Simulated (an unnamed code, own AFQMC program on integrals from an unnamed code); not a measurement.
# Si4NH9Cl (doublet): AFQMC on the coupled-cluster ladder as a fragment species, def2-SVP

Aim: compute Si4NH9Cl (doublet) with auxiliary-field quantum Monte Carlo on the same integrals as coupled cluster, and set the energies side by side.

Method: def2-SVP, frozen cores; program: unnamed code, Gaussian basis, and an in-house AFQMC program on its integrals; all values are calculated.

To be run: CCSD(T) on UHF; PBE (unrestricted); r2SCAN (unrestricted); PBE0 (unrestricted); B3LYP (unrestricted); CCSD(T) on UHF; MP2 on UHF; PBE (unrestricted); r2SCAN (unrestricted); PBE0 (unrestricted); B3LYP (unrestricted); wB97M-V (unrestricted); wB97M-V (unrestricted); B2PLYP (unrestricted); B2PLYP (unrestricted); Phaseless AFQMC, CISD trial on UHF.

### Step 1. The geometry

The geometry is a PBE0/def2-SVP stationary point (not a proven minimum).

15 atoms, charge 0, spin multiplicity 2.

Atoms are counted from 1 here; the program's logs count them from 0.

Bond lengths: Si1–Si2 2.351 Å, Si1–H7 1.496 Å, Si1–H8 1.496 Å, Si1–H9 1.494 Å, Si2–N3 1.778 Å, Si2–H10 1.496 Å, Si2–H11 1.496 Å, N3–Si4 1.740 Å, N3–Si6 1.764 Å, Si4–Cl5 2.076 Å, Si4–H12 1.487 Å, Si4–H13 1.487 Å, Si6–H14 1.499 Å, Si6–H15 1.500 Å. Angles: Si2–Si1–H7 109.9°, Si2–Si1–H8 110.2°, Si2–Si1–H9 109.6°, H7–Si1–H8 108.7°, H7–Si1–H9 109.0°, H8–Si1–H9 109.4°, Si1–Si2–N3 111.0°, Si1–Si2–H10 110.6°, Si1–Si2–H11 110.1°, N3–Si2–H10 109.4°, N3–Si2–H11 106.9°, H10–Si2–H11 108.8°, Si2–N3–Si4 119.0°, Si2–N3–Si6 119.3°, Si4–N3–Si6 120.9°, N3–Si4–Cl5 110.8°, N3–Si4–H12 110.8°, N3–Si4–H13 108.6° and more.

### Step 2. CCSD(T) on UHF

in.yaml reads:

```yaml
crystal:
  periodic: [false, false, false]
  atoms:
    - {symbol: Si, position_ang: [-2.475943, -0.880989, 0.402997]}
    - {symbol: Si, position_ang: [-0.478011, -0.097425, 1.363595]}
    - {symbol: N, position_ang: [0.703672, 0.337760, 0.109011]}
    - {symbol: Si, position_ang: [2.070068, -0.704785, -0.160762]}
    - {symbol: Cl, position_ang: [1.454992, -2.563888, -0.849969]}
    - {symbol: Si, position_ang: [0.326172, 1.643025, -1.015211]}
    - {symbol: H, position_ang: [-3.066620, 0.173962, -0.478634]}
    - {symbol: H, position_ang: [-3.464185, -1.221658, 1.473539]}
    - {symbol: H, position_ang: [-2.193092, -2.097090, -0.417436]}
    - {symbol: H, position_ang: [-0.742614, 1.092601, 2.230079]}
    - {symbol: H, position_ang: [0.147602, -1.171150, 2.196122]}
    - {symbol: H, position_ang: [2.805819, -0.948945, 1.107635]}
    - {symbol: H, position_ang: [2.936345, -0.091937, -1.202462]}
    - {symbol: H, position_ang: [1.585577, 2.361314, -1.397034]}
    - {symbol: H, position_ang: [-0.622383, 2.572304, -0.317470]}
basis:
  gaussian: {orbitals: def2-SVP}
magnetization: {spin_polarized: true, initial_magnetization: 1}
correlation: {method: ccsd_t, electrons: outside_noble_gas, hamiltonian_folder: ham}
```

Started as:

```
$ dft run in.yaml --threads 1 --pin off --events-out ev --progress --plain --max-ram 16896MiB --backend cuda --devices 0, --max-vram 18GiB
```

Standard output:

```text
Functional definition: HF
  name "HF"
  cite "Fock, Z. Phys. 61, 126 (1930) doi:10.1007/BF01340294"
  parent pbe
  exchange = exact_x
  correlation = 0
1429 factors; integrals over basis functions are off by at most 1.1e-3 eV
mean field evaluation 1: about -45560.3798 eV, gradient 2.3e1 eV
mean field evaluation 2: about -45560.3828 eV, gradient 2.3e1 eV
mean field evaluation 4: about -45563.8554 eV, gradient 3.6e0 eV
mean field evaluation 8: about -45563.9637 eV, gradient 2.6e-3 eV
mean field evaluation 16: about -45563.9584 eV, gradient 2.8e-1 eV
mean field -45563.96367568 eV, -1674.4447807173 hartree, gradient 2.3e-6 eV, S^2 0.753546; 0 other end points of the search recorded, 0 dependent functions left out
26 core orbitals not correlated: weight in the atoms' cores, before any rotation towards them, 1.000 or more for the frozen orbitals, at most 0.000 for the correlated occupied ones
reference -45563.96367568 eV, -1674.4447807173 hartree; 19, 18 occupied and 104, 105 virtual orbitals, 1429 factors
second order -18.47547206 eV of doubles, -0.00000000 eV of singles
cycle   1  -20.10480314 eV  change    -1.6e0 eV  update   1.2e-1
cycle   2  -20.80701373 eV  change   -7.0e-1 eV  update   3.7e-2
cycle   3  -20.93220271 eV  change   -1.3e-1 eV  update   1.7e-2
cycle   4  -20.92691448 eV  change    5.3e-3 eV  update   5.8e-3
cycle   5  -20.92564058 eV  change    1.3e-3 eV  update   2.9e-3
cycle   6  -20.92536012 eV  change    2.8e-4 eV  update   1.3e-3
cycle   7  -20.92561522 eV  change   -2.6e-4 eV  update   4.8e-4
cycle   8  -20.92590972 eV  change   -2.9e-4 eV  update   1.6e-4
cycle   9  -20.92592686 eV  change   -1.7e-5 eV  update   5.6e-5
cycle  10  -20.92590002 eV  change    2.7e-5 eV  update   2.2e-5
perturbative correction -0.58133921 eV, -0.0213638218 hartree
Total energy: -45585.47091491 eV, -1675.2351571809 hartree
```

Wall time 3.7 s (1 × NVIDIA H100 80GB HBM3 with 1 thread of AMD EPYC 7R13 (Zen 3), shared host); peak host memory 6.3 GiB.

From the report: ⟨S²⟩ of the determinant 0.754 (pure doublet: 0.75); correlation -21.5072 eV; T1 0.013; largest double amplitude 0.03.

This run also writes the integrals to the folder ham.

### Step 3. PBE (unrestricted)

in.yaml, as its differences from that of step 2:

```diff
@@ -21,2 +21,3 @@
 magnetization: {spin_polarized: true, initial_magnetization: 1}
-correlation: {method: ccsd_t, electrons: outside_noble_gas, hamiltonian_folder: ham}
+hamiltonian: {xc: {name: PBE}}
+output: {orbitals: {seedname: orbitals}}
```

Started as:

```
$ dft run in.yaml --threads 1 --pin off --events-out ev --progress --plain --max-ram 5632MiB --backend cpu
```

Standard output:

```text
Functional definition: PBE
  name "PBE"
  cite "Perdew, Burke & Ernzerhof, Phys. Rev. Lett. 77, 3865 (1996) doi:10.1103/PhysRevLett.77.3865"
  parent pbe
  parameter kappa = 0.804
  parameter beta = 0.06672455060314922
  exchange = pbe_x(kappa = kappa, mu = beta*pi^2/3)
  correlation = pbe_c(beta = beta)
1673 factors; their error is unknown
mean field evaluation 1: about -45624.0607 eV, gradient 4.4e1 eV
mean field evaluation 2: about -45579.5502 eV, gradient 9.4e1 eV
mean field evaluation 4: about -45632.1970 eV, gradient 6.4e0 eV
mean field evaluation 8: about -45632.4600 eV, gradient 1.3e-1 eV
mean field evaluation 16: about -45632.3153 eV, gradient 1.8e-4 eV
mean field -45632.31528024 eV, -1676.9566558544 hartree, gradient 1.9e-5 eV, S^2 0.751518; 0 other end points of the search recorded, 0 dependent functions left out
reference -45632.31532703 eV, -1676.9566575740 hartree; 45, 44 occupied and 104, 105 virtual orbitals, 1673 factors
Total energy: -45632.31532703 eV, -1676.9566575740 hartree
```

Run time: 8.5 s. Hardware: 1 thread of AMD EPYC 7R13 (Zen 3), shared host; peak memory 6.3 GiB.

From the report: ⟨S²⟩ of the determinant 0.752 (pure doublet: 0.75).

### Step 4. r2SCAN (unrestricted)

in.yaml, as its differences from that of step 3:

```diff
@@ -21,3 +21,2 @@
 magnetization: {spin_polarized: true, initial_magnetization: 1}
-hamiltonian: {xc: {name: PBE}}
-output: {orbitals: {seedname: orbitals}}
+hamiltonian: {xc: {name: r2SCAN}}
```

The command is unchanged.

Standard output:

```text
Functional definition: r2SCAN
  name "r2SCAN"
  cite "Furness, Kaplan, Ning, Perdew & Sun, J. Phys. Chem. Lett. 11, 8208 (2020) doi:10.1021/acs.jpclett.0c02405"
  cite "Furness, Kaplan, Ning, Perdew & Sun, J. Phys. Chem. Lett. 11, 9248 (2020) doi:10.1021/acs.jpclett.0c03077"
  parent r2scan
  parameter k0 = 0.174
  parameter k1 = 0.065
  parameter a1 = 4.9479
  exchange = r2scan_x(k0 = k0, k1 = k1, a1 = a1)
  correlation = r2scan_c
1673 factors; their error is unknown
mean field evaluation 1: about -45645.5258 eV, gradient 3.9e1 eV
mean field evaluation 2: about -45616.2812 eV, gradient 8.0e1 eV
mean field evaluation 4: about -45651.8891 eV, gradient 4.4e0 eV
mean field evaluation 8: about -45652.0086 eV, gradient 8.0e-2 eV
mean field evaluation 16: about -45651.8626 eV, gradient 1.3e-4 eV
mean field -45651.86257457 eV, -1677.6750056715 hartree, gradient 4.1e-5 eV, S^2 0.752781; 0 other end points of the search recorded, 0 dependent functions left out
reference -45651.86258943 eV, -1677.6750062177 hartree; 45, 44 occupied and 104, 105 virtual orbitals, 1673 factors
Total energy: -45651.86258943 eV, -1677.6750062177 hartree
```

Run time: 19 s. Hardware: 1 thread of AMD EPYC 7R13 (Zen 3), shared host; peak memory 6.3 GiB.

From the report: ⟨S²⟩ of the determinant 0.753 (pure doublet: 0.75).

### Step 5. PBE0 (unrestricted)

in.yaml, as its differences from that of step 4:

```diff
@@ -21,2 +21,3 @@
 magnetization: {spin_polarized: true, initial_magnetization: 1}
-hamiltonian: {xc: {name: r2SCAN}}
+hamiltonian: {xc: {name: PBE0}}
+output: {orbitals: {seedname: orbitals}}
```

The command is unchanged.

Standard output:

```text
Functional definition: PBE0
  name "PBE0"
  cite "Adamo & Barone, J. Chem. Phys. 110, 6158 (1999) doi:10.1063/1.478522"
  cite "Perdew, Burke & Ernzerhof, Phys. Rev. Lett. 77, 3865 (1996) doi:10.1103/PhysRevLett.77.3865"
  parent pbe
  parameter a = 0.25
  parameter kappa = 0.804
  parameter beta = 0.06672455060314922
  exchange = (1 - a)*pbe_x(kappa = kappa, mu = beta*pi^2/3) + a*exact_x
  correlation = pbe_c(beta = beta)
1429 factors; integrals over basis functions are off by at most 1.1e-3 eV
mean field evaluation 1: about -45632.0461 eV, gradient 3.4e1 eV
mean field evaluation 2: about -45619.4630 eV, gradient 6.0e1 eV
mean field evaluation 4: about -45636.8760 eV, gradient 2.4e0 eV
mean field evaluation 8: about -45636.9593 eV, gradient 1.3e-1 eV
mean field evaluation 16: about -45636.9594 eV, gradient 1.3e-4 eV
mean field -45636.95939622 eV, -1677.1273239691 hartree, gradient 4.3e-5 eV, S^2 0.751852; 0 other end points of the search recorded, 0 dependent functions left out
reference -45636.95943152 eV, -1677.1273252663 hartree; 45, 44 occupied and 104, 105 virtual orbitals, 1429 factors
Total energy: -45636.95943152 eV, -1677.1273252663 hartree
```

Run time: 13 s. Hardware: 1 thread of AMD EPYC 7R13 (Zen 3), shared host; peak memory 6.3 GiB.

From the report: ⟨S²⟩ of the determinant 0.752 (pure doublet: 0.75).

### Step 6. B3LYP (unrestricted)

in.yaml, as its differences from that of step 5:

```diff
@@ -21,3 +21,2 @@
 magnetization: {spin_polarized: true, initial_magnetization: 1}
-hamiltonian: {xc: {name: PBE0}}
-output: {orbitals: {seedname: orbitals}}
+hamiltonian: {xc: {name: B3LYP}}
```

The command is unchanged.

Standard output (excerpt; [...] marks lines left out):

```text
Functional definition: B3LYP
  name "B3LYP"
  cite "Stephens, Devlin, Chabalowski & Frisch, J. Phys. Chem. 98, 11623 (1994) doi:10.1021/j100096a001"
  cite "Becke, Phys. Rev. A 38, 3098 (1988) doi:10.1103/PhysRevA.38.3098"
  cite "Lee, Yang & Parr, Phys. Rev. B 37, 785 (1988) doi:10.1103/PhysRevB.37.785"
  cite "Vosko, Wilk & Nusair, Can. J. Phys. 58, 1200 (1980) doi:10.1139/p80-159"
[...]
1429 factors; integrals over basis functions are off by at most 1.1e-3 eV
[...]
mean field -45658.81072866 eV, -1677.9303456249 hartree, gradient 3.1e-5 eV, S^2 0.751534; 0 other end points of the search recorded, 0 dependent functions left out
reference -45658.81107343 eV, -1677.9303582949 hartree; 45, 44 occupied and 104, 105 virtual orbitals, 1429 factors
Total energy: -45658.81107343 eV, -1677.9303582949 hartree
```

It took 12 s on 1 thread of AMD EPYC 7R13 (Zen 3), shared host; peak memory 6.3 GiB.

From the report: ⟨S²⟩ of the determinant 0.752 (pure doublet: 0.75).

### Step 7. CCSD(T) on UHF

in.yaml, as its differences from that of step 6:

```diff
@@ -19,4 +19,4 @@
 basis:
-  gaussian: {orbitals: def2-SVP}
+  gaussian: {orbitals: def2-TZVPP}
 magnetization: {spin_polarized: true, initial_magnetization: 1}
-hamiltonian: {xc: {name: B3LYP}}
+correlation: {method: ccsd_t, electrons: outside_noble_gas}
```

Started as:

```
$ dft run in.yaml --threads 1 --pin off --events-out ev --progress --plain --max-ram 16896MiB --backend cuda --devices 0, --max-vram 18GiB
```

Standard output (excerpt; [...] marks lines left out):

```text
Functional definition: HF
  name "HF"
  cite "Fock, Z. Phys. 61, 126 (1930) doi:10.1007/BF01340294"
  parent pbe
[...]
2095 factors; integrals over basis functions are off by at most 1.2e-3 eV
[...]
mean field -45581.42840568 eV, -1675.0865977069 hartree, gradient 9.5e-6 eV, S^2 0.755041; 0 other end points of the search recorded, 0 dependent functions left out
26 core orbitals not correlated: weight in the atoms' cores, before any rotation towards them, 1.000 or more for the frozen orbitals, at most 0.000 for the correlated occupied ones
reference -45581.42840568 eV, -1675.0865977069 hartree; 19, 18 occupied and 322, 323 virtual orbitals, 2095 factors
second order -23.81562052 eV of doubles, -0.00000000 eV of singles
cycle   1  -25.33341632 eV  change    -1.5e0 eV  update   1.2e-1
[...]
cycle  11  -26.25492460 eV  change   -1.1e-5 eV  update   1.5e-5
perturbative correction -1.06145940 eV, -0.0390079135 hartree
Total energy: -45608.74478969 eV, -1676.0904563034 hartree
```

It took 68 s on 1 × NVIDIA H100 80GB HBM3 with 1 thread of AMD EPYC 7R13 (Zen 3), shared host; peak host memory 6.3 GiB.

From the report: ⟨S²⟩ of the determinant 0.755 (pure doublet: 0.75); correlation -27.3164 eV; T1 0.014; largest double amplitude 0.02.

### Step 8. MP2 on UHF

in.yaml, as its differences from that of step 7:

```diff
@@ -19,4 +19,4 @@
 basis:
-  gaussian: {orbitals: def2-TZVPP}
+  gaussian: {orbitals: "def2-QZVPP.json"}
 magnetization: {spin_polarized: true, initial_magnetization: 1}
-correlation: {method: ccsd_t, electrons: outside_noble_gas}
+correlation: {method: mp2, electrons: outside_noble_gas}
```

Launched as before.

Standard output:

```text
Functional definition: HF
  name "HF"
  cite "Fock, Z. Phys. 61, 126 (1930) doi:10.1007/BF01340294"
  parent pbe
  exchange = exact_x
  correlation = 0
3947 factors; integrals over basis functions are off by at most 7.4e-4 eV
mean field evaluation 1: about -45577.5934 eV, gradient 2.9e1 eV
mean field evaluation 2: about -45577.5983 eV, gradient 2.9e1 eV
mean field evaluation 4: about -45582.6575 eV, gradient 4.2e0 eV
mean field evaluation 8: about -45582.8418 eV, gradient 1.6e-1 eV
mean field -45582.84253116 eV, -1675.1385658596 hartree, gradient 4.7e-6 eV, S^2 0.755163; 0 other end points of the search recorded, 0 dependent functions left out
26 core orbitals not correlated: weight in the atoms' cores, before any rotation towards them, 1.000 or more for the frozen orbitals, at most 0.000 for the correlated occupied ones
reference -45582.84253116 eV, -1675.1385658596 hartree; 19, 18 occupied and 632, 633 virtual orbitals, 3947 factors
second order -25.72121552 eV of doubles, -0.00000000 eV of singles
Total energy: -45608.56374668 eV, -1676.0838030956 hartree
```

Wall time 8 s (1 × NVIDIA H100 80GB HBM3 with 1 thread of AMD EPYC 7R13 (Zen 3), shared host); peak host memory 6.3 GiB.

From the report: ⟨S²⟩ of the determinant 0.755 (pure doublet: 0.75).

### Step 9. PBE (unrestricted)

in.yaml, as its differences from that of step 8:

```diff
@@ -19,4 +19,5 @@
 basis:
-  gaussian: {orbitals: "def2-QZVPP.json"}
+  gaussian: {orbitals: def2-TZVP}
 magnetization: {spin_polarized: true, initial_magnetization: 1}
-correlation: {method: mp2, electrons: outside_noble_gas}
+hamiltonian: {xc: {name: PBE}}
+output: {orbitals: {seedname: orbitals}}
```

The command is unchanged.

Standard output:

```text
Functional definition: PBE
  name "PBE"
  cite "Perdew, Burke & Ernzerhof, Phys. Rev. Lett. 77, 3865 (1996) doi:10.1103/PhysRevLett.77.3865"
  parent pbe
  parameter kappa = 0.804
  parameter beta = 0.06672455060314922
  exchange = pbe_x(kappa = kappa, mu = beta*pi^2/3)
  correlation = pbe_c(beta = beta)
1815 factors; their error is unknown
mean field evaluation 1: about -45638.4085 eV, gradient 5.3e1 eV
mean field evaluation 2: about -45573.0334 eV, gradient 1.1e2 eV
mean field evaluation 4: about -45649.3828 eV, gradient 9.1e0 eV
mean field evaluation 8: about -45649.8121 eV, gradient 2.6e-1 eV
mean field evaluation 16: about -45649.7881 eV, gradient 4.3e-4 eV
mean field -45649.78808912 eV, -1677.5987697375 hartree, gradient 4.5e-5 eV, S^2 0.752097; 0 other end points of the search recorded, 0 dependent functions left out
reference -45649.78814900 eV, -1677.5987719382 hartree; 45, 44 occupied and 225, 226 virtual orbitals, 1815 factors
Total energy: -45649.78814900 eV, -1677.5987719382 hartree
```

Run time: 3.1 s. Hardware: 1 × NVIDIA H100 80GB HBM3 with 1 thread of AMD EPYC 7R13 (Zen 3), shared host; peak host memory 6.3 GiB.

From the report: ⟨S²⟩ of the determinant 0.752 (pure doublet: 0.75).

### Step 10. r2SCAN (unrestricted)

in.yaml, as its differences from that of step 9:

```diff
@@ -21,3 +21,2 @@
 magnetization: {spin_polarized: true, initial_magnetization: 1}
-hamiltonian: {xc: {name: PBE}}
-output: {orbitals: {seedname: orbitals}}
+hamiltonian: {xc: {name: r2SCAN}}
```

The command is unchanged.

Standard output:

```text
Functional definition: r2SCAN
  name "r2SCAN"
  cite "Furness, Kaplan, Ning, Perdew & Sun, J. Phys. Chem. Lett. 11, 8208 (2020) doi:10.1021/acs.jpclett.0c02405"
  cite "Furness, Kaplan, Ning, Perdew & Sun, J. Phys. Chem. Lett. 11, 9248 (2020) doi:10.1021/acs.jpclett.0c03077"
  parent r2scan
  parameter k0 = 0.174
  parameter k1 = 0.065
  parameter a1 = 4.9479
  exchange = r2scan_x(k0 = k0, k1 = k1, a1 = a1)
  correlation = r2scan_c
1815 factors; their error is unknown
mean field evaluation 1: about -45660.0625 eV, gradient 4.8e1 eV
mean field evaluation 2: about -45614.7984 eV, gradient 9.6e1 eV
mean field evaluation 4: about -45668.8967 eV, gradient 6.1e0 eV
mean field evaluation 8: about -45669.0902 eV, gradient 1.9e-1 eV
mean field evaluation 16: about -45669.0659 eV, gradient 5.3e-4 eV
mean field -45669.06585703 eV, -1678.3072146413 hartree, gradient 4.2e-5 eV, S^2 0.753846; 0 other end points of the search recorded, 0 dependent functions left out
reference -45669.06587841 eV, -1678.3072154271 hartree; 45, 44 occupied and 225, 226 virtual orbitals, 1815 factors
Total energy: -45669.06587841 eV, -1678.3072154271 hartree
```

Wall time 3.9 s (1 × NVIDIA H100 80GB HBM3 with 1 thread of AMD EPYC 7R13 (Zen 3), shared host); peak host memory 6.3 GiB.

From the report: ⟨S²⟩ of the determinant 0.754 (pure doublet: 0.75).

### Step 11. PBE0 (unrestricted)

in.yaml, as its differences from that of step 10:

```diff
@@ -21,2 +21,3 @@
 magnetization: {spin_polarized: true, initial_magnetization: 1}
-hamiltonian: {xc: {name: r2SCAN}}
+hamiltonian: {xc: {name: PBE0}}
+output: {orbitals: {seedname: orbitals}}
```

Launched as before.

Standard output:

```text
Functional definition: PBE0
  name "PBE0"
  cite "Adamo & Barone, J. Chem. Phys. 110, 6158 (1999) doi:10.1063/1.478522"
  cite "Perdew, Burke & Ernzerhof, Phys. Rev. Lett. 77, 3865 (1996) doi:10.1103/PhysRevLett.77.3865"
  parent pbe
  parameter a = 0.25
  parameter kappa = 0.804
  parameter beta = 0.06672455060314922
  exchange = (1 - a)*pbe_x(kappa = kappa, mu = beta*pi^2/3) + a*exact_x
  correlation = pbe_c(beta = beta)
1891 factors; their error is unknown
mean field evaluation 1: about -45647.1748 eV, gradient 4.2e1 eV
mean field evaluation 2: about -45625.5421 eV, gradient 7.5e1 eV
mean field evaluation 4: about -45654.0187 eV, gradient 3.6e0 eV
mean field evaluation 8: about -45654.0790 eV, gradient 6.8e-2 eV
mean field evaluation 16: about -45654.2521 eV, gradient 1.3e-4 eV
mean field -45654.25214012 eV, -1677.7628205857 hartree, gradient 5.0e-5 eV, S^2 0.752571; 0 other end points of the search recorded, 0 dependent functions left out
reference -45654.25218558 eV, -1677.7628222566 hartree; 45, 44 occupied and 225, 226 virtual orbitals, 1891 factors
Total energy: -45654.25218558 eV, -1677.7628222566 hartree
```

It took 3.8 s on 1 × NVIDIA H100 80GB HBM3 with 1 thread of AMD EPYC 7R13 (Zen 3), shared host; peak host memory 6.3 GiB.

From the report: ⟨S²⟩ of the determinant 0.753 (pure doublet: 0.75).

### Step 12. B3LYP (unrestricted)

in.yaml, as its differences from that of step 11:

```diff
@@ -21,3 +21,2 @@
 magnetization: {spin_polarized: true, initial_magnetization: 1}
-hamiltonian: {xc: {name: PBE0}}
-output: {orbitals: {seedname: orbitals}}
+hamiltonian: {xc: {name: B3LYP}}
```

Launched as before.

Standard output (excerpt; [...] marks lines left out):

```text
Functional definition: B3LYP
  name "B3LYP"
  cite "Stephens, Devlin, Chabalowski & Frisch, J. Phys. Chem. 98, 11623 (1994) doi:10.1021/j100096a001"
  cite "Becke, Phys. Rev. A 38, 3098 (1988) doi:10.1103/PhysRevA.38.3098"
  cite "Lee, Yang & Parr, Phys. Rev. B 37, 785 (1988) doi:10.1103/PhysRevB.37.785"
  cite "Vosko, Wilk & Nusair, Can. J. Phys. 58, 1200 (1980) doi:10.1139/p80-159"
[...]
1858 factors; their error is unknown
[...]
mean field -45676.37370341 eV, -1678.5757730422 hartree, gradient 3.5e-5 eV, S^2 0.752088; 0 other end points of the search recorded, 0 dependent functions left out
reference -45676.37407308 eV, -1678.5757866273 hartree; 45, 44 occupied and 225, 226 virtual orbitals, 1858 factors
Total energy: -45676.37407308 eV, -1678.5757866273 hartree
```

It took 3.1 s on 1 × NVIDIA H100 80GB HBM3 with 1 thread of AMD EPYC 7R13 (Zen 3), shared host; peak host memory 6.3 GiB.

From the report: ⟨S²⟩ of the determinant 0.752 (pure doublet: 0.75).

### Step 13. wB97M-V (unrestricted)

in.yaml, as its differences from that of step 12:

```diff
@@ -19,4 +19,5 @@
 basis:
-  gaussian: {orbitals: def2-TZVP}
+  gaussian: {orbitals: def2-SVP}
 magnetization: {spin_polarized: true, initial_magnetization: 1}
-hamiltonian: {xc: {name: B3LYP}}
+hamiltonian: {xc: {name: wB97M-V}}
+output: {orbitals: {seedname: orbitals}}
```

Started as:

```
$ dft run in.yaml --threads 1 --pin off --events-out ev --progress --plain --max-ram 5632MiB --backend cpu
```

Standard output (excerpt; [...] marks lines left out):

```text
Functional definition: wB97M-V
  name "wB97M-V"
  cite "Mardirossian & Head-Gordon, J. Chem. Phys. 144, 214110 (2016) doi:10.1063/1.4952647"
  cite "Becke, J. Chem. Phys. 107, 8554 (1997) doi:10.1063/1.475007"
  cite "Vydrov & Van Voorhis, J. Chem. Phys. 133, 244103 (2010) doi:10.1063/1.3521275"
  # Of w^i u^j: cxij and so on, Table III.
[...]
  gx(w, u) = 1 - cx + cx01*u + cx10*w
  gss(w, u) = css00 + css04*u^4 + css10*w + css20*w^2 + css43*w^4*u^3
  gos(w, u) = cos00 + cos10*w + (cos20 + cos21*u)*w^2 + (cos60 + cos61*u)*w^6
[...]
      + integral(e_c_pw_mod_opposite_spin*gos(b97_w_opposite, b97_u_opposite)) + vv10(b, c)
1429 factors; integrals over basis functions are off by at most 1.1e-3 eV
526 factors; integrals over basis functions are off by at most 6.5e-6 eV
[...]
mean field -45652.22383972 eV, -1677.6882819210 hartree, gradient 1.3e-5 eV, S^2 0.751196; 0 other end points of the search recorded, 0 dependent functions left out
reference -45652.22389472 eV, -1677.6882839423 hartree; 45, 44 occupied and 104, 105 virtual orbitals, 1429 factors
Total energy: -45652.22389472 eV, -1677.6882839423 hartree
```

It took 46 s on 1 thread of AMD EPYC 7R13 (Zen 3), shared host; peak memory 6.3 GiB.

From the report: ⟨S²⟩ of the determinant 0.751 (pure doublet: 0.75).

(Continued in part 2 of 2.)
